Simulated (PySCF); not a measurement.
# The bond of MnH, level by level

What are the lowest state that PBE0 finds, the bond length, vibrational wavenumber and bond energy of MnH, and how much do these hang on the method?

Method: Mn def2-TZVPP, H def2-TZVPP, no relativity; program: PySCF 2.14.0.

## (1) Input

The job is set up so:

```yaml
atoms: Mn, H
charge: 0
basis: Mn def2-TZVPP, H def2-TZVPP
Hamiltonian: no relativity
basis_functions: 78
electrons_treated: 26
masses_in_u: 54.9380, 1.0078
levels: PBE0, PBE, r²SCAN, r²SCAN0, MN15, B3LYP, M06, CAM-B3LYP, HF, MP2, SCS-MP2, CCSD, CCSD(T)
grid: 80 radial by 434 angular points
occupations: held fixed by the projection of orbital angular momentum
dissociation_limit: Mn + H, each in its ground configuration
starting_distance_in_angstrom: 1.440
values_of_2S_to_try: 0, 2, 4, 6, 8
```

Launch:

```sh
OMP_NUM_THREADS=1 python dia.py task.json out
```

The runs that follow: PBE0 along the bond; Higher solutions at PBE0; PBE (GGA); r²SCAN; r²SCAN0 (hybrid meta-GGA); MN15 (hybrid meta-GGA); B3LYP; M06; CAM-B3LYP; UHF (mean field); Adding correlation.

**Question.** What will these runs give? Wanted: for each run, Re; ωe; De; μ.

As calculated:

Lowest PBE0 solution found, without spin–orbit coupling: ⁷Σ⁺ (septet), unpaired electrons σ ↑↑, π ↑↑, δ ↑↑. State 2 has its PBE0 minimum 0.22 eV higher, as a spin-mixed determinant (⟨S²⟩ = 6.58), so this is no gap between pure states. State 3 has its PBE0 minimum 1.02 eV higher. State 4 has its PBE0 minimum 1.19 eV higher. The other levels ran on the lowest alone.

```
      level  Re (Å)  ωe (cm⁻¹)  De (eV)  μ (D)
        UHF   1.786       1544     1.50  -1.65
    UHF-MP2   1.717       1602     1.62    n/a
UHF-SCS-MP2   1.731       1575     1.59    n/a
   UHF-CCSD   1.733       1548     1.69    n/a
UHF-CCSD(T)   1.730       1544     1.65    n/a
        PBE   1.715       1522     1.94  -0.90
     r²SCAN   1.714       1562     2.15  -1.16
      B3LYP   1.735       1505     1.68  -1.20
       PBE0   1.727       1546     1.86  -1.18
    r²SCAN0   1.729       1559     2.00  -1.37
       MN15   1.710       1595     1.65  -1.30
  CAM-B3LYP   1.728       1547     1.74  -1.18
   measured  1.7311     1548.0      n/a    n/a
```

De is counted to Mn + H in their ground configurations. A positive dipole means Mn(−)H(+). No constants: M06 (the points don't follow one smooth fit).

Measured values: Huber and Herzberg, Constants of Diatomic Molecules, 1979.

Differences from the measured constants:

```
      level  Re (mÅ)  ωe (%)
        UHF      +55    -0.3
    UHF-MP2      -14    +3.5
UHF-SCS-MP2        0    +1.8
   UHF-CCSD       +2     0.0
UHF-CCSD(T)       -1    -0.3
        PBE      -16    -1.7
     r²SCAN      -17    +0.9
      B3LYP       +3    -2.8
       PBE0       -4    -0.1
    r²SCAN0       -2    +0.7
       MN15      -21    +3.0
  CAM-B3LYP       -3    -0.1
```

**Reading.** Against the measured constants, the bond length is nearest at UHF-SCS-MP2 (0 mÅ) and farthest at UHF (+55 mÅ); the wavenumber is nearest at UHF-CCSD (0.0 %) and farthest at UHF-MP2 (+3.5 %). Of the levels with a De here, UHF gives the least (1.50 eV) and r²SCAN the most (2.15 eV).

Correlated steps freeze 5 core orbitals. With d or f electrons several states lie close, and the lowest PBE0 determinant need not be the measured ground state.

**Sources of the measured values.**

From Huber and Herzberg, Constants of Diatomic Molecules, 1979, for the gas: bond length Re 1.7311 Å; harmonic wavenumber ωe 1548 cm⁻¹.
